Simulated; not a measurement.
# MnH2O3: one candidate of a structure search

Aim: relax a trial structure of MnH2O3 and see where it ends.

Method: DFT PBE, scalar-relativistic, plane waves, PAW.

2 further runs of the same task are left out: 1 that didn't finish, 1 set aside as unsound or not needed. Runs told in other sessions of the task aren't counted.

### 1 Starting point

It takes space group R-3m (No. 166, trigonal). The conventional cell has a = 4.296 Å, b = 4.296 Å, c = 10.554 Å, α = 90.00°, β = 90.00°, γ = 120.00°. Around Mn (site symmetry -3m) lie 6 O at 2.15 Å. Around H (site symmetry 3m) lie 9 O at 2.52 to 2.53 Å and 3 Mn at 2.52 Å and 4 H at 2.62 to 2.64 Å. O (site symmetry 2/m) has 4 O at 2.15 Å and 2 Mn at 2.15 Å in its first shell of neighbours.

As a file:

```xyz
6
Lattice="2.1482 1.2403 3.5181 -2.1482 1.2403 3.5181 0.0000 -2.4805 3.5181" Properties=species:S:1:pos:R:3 pbc="T T T"
Mn    0.0000    0.0000    5.2771
H     0.0000    0.0000    1.3088
H     0.0000    0.0000    9.2454
O     1.0741   -0.6201    3.5181
O    -1.0741   -0.6201    3.5181
O     0.0000    1.2403    3.5181
```

A structure generator made this guess: species swapped into a database cell of Er2Al3Ga (R-3m, No. 166), with H on the Er sites, O on the Al sites and Mn on the Ga sites. Its size is a rough estimate.

### 2 Probe: one point on a coarse mesh

The input, input.yaml:

```yaml
crystal:
  lattice:
    - [2.14820315, 1.24026567, 3.51805644]
    - [-2.14820315, 1.24026567, 3.51805644]
    - [0.0, -2.48053134, 3.51805644]
  atoms:
    - { symbol: Mn, position: [0.5, 0.5, 0.5], spin: 4.0 }
    - { symbol: H, position: [0.12400857, 0.12400857, 0.12400857] }
    - { symbol: H, position: [0.87599143, 0.87599143, 0.87599143] }
    - { symbol: O, position: [0.5, 0.0, 0.5] }
    - { symbol: O, position: [0.0, 0.5, 0.5] }
    - { symbol: O, position: [0.5, 0.5, 0.0] }
basis:
  ecutwfc: 420
kpoints:
  mp_grid: { grid: [6, 6, 6] }
hamiltonian:
  xc: pbe
scf:
  occupations: { method: gaussian, width: 0.1 }
  lower_state_search: "off"
output:
  forces: true
  stress: true
  eigenvalues: true
  populations: true
magnetization:
  spin_polarized: true
```

On the command line:

```sh
dft run input.yaml --threads 1 --pin off --max-ram 2560MiB --backend cpu --events-out ev --progress --plain --runs-dir out
```

Log (excerpt; [...] marks lines left out):

```text
Warning: RAYON_NUM_THREADS=1 ignored (pool sized by the plan → 1); use --threads N
[...]
Pseudopotentials: kind: paw
Pseudopotential: Mn, paw, valence charge 15, recommended cutoff 420 eV (normal), Mn.paw
Pseudopotential: H, paw, valence charge 1, recommended cutoff 420 eV (normal), H.paw
Pseudopotential: O, paw, valence charge 6, recommended cutoff 420 eV (normal), O.paw
Functional definition: PBE
[...]
Crystal: 6 atoms, lattice volume = 56.240 Å³
Basis set: ecut = 420 eV, 1067 PW (Γ), exchange–correlation on 60×60×60 points (8 copies of the dense FFT grid, shifted against one another)
Bands: 26, of which v1, the nominal top of the filled ones, is band 18 counted from 1 (17 counted from 0)
Symmetry: 12 space group operations
[...]
  atom   3  H     -0.00000000     0.00000000    -0.12237913
  atom   4  O     -0.00000000    -0.00000000    -0.00000000
  atom   5  O     -0.00000000    -0.00000000     0.00000000
  atom   6  O     -0.00000000     0.00000000     0.00000000
[...]
--- Stress (GPa, compression-positive) ---
       -8.299906      -0.000000      -0.000000
       -0.000000      -8.299906      -0.000000
       -0.000000      -0.000000     -22.001944
  P = ⅓ Tr σ = -12.8673 GPa (-128.673 kbar)
--- Band table (eV; the first three rows and the last of 64) ---
[... band rows left out ...]
[...]
--- Löwdin populations: 6 sites ---
  site symbol       q [e]    m [muB]
     0     Mn     13.7004     3.8352
     1      H      0.9971    -0.6545
     2      H      0.9971    -0.6545
     3      O      6.3984    -0.0747
     4      O      6.3984    -0.0747
     5      O      6.3984    -0.0747
  spilling = 0.003143 (of n_electrons = 35.000000)
```

It took 4.3 s on 1 thread of Intel Xeon 6975P-C (Granite Rapids), shared host; peak memory 0.4 GiB.

Per atom:

```tsv
atom	moment in the atom's sphere (μB)	Löwdin electrons
Mn1	3.47	13.70
H2	-0.56	1.00
H3	-0.56	1.00
O4	-0.10	6.40
O5	-0.10	6.40
O6	-0.10	6.40
```

The probe gives pressure -12.9 GPa, largest force 0.12 eV/Å, gap on this mesh none (metal). A guess like this is first relaxed loosely on the coarse mesh.

(Part 1 of 4 ends here.)
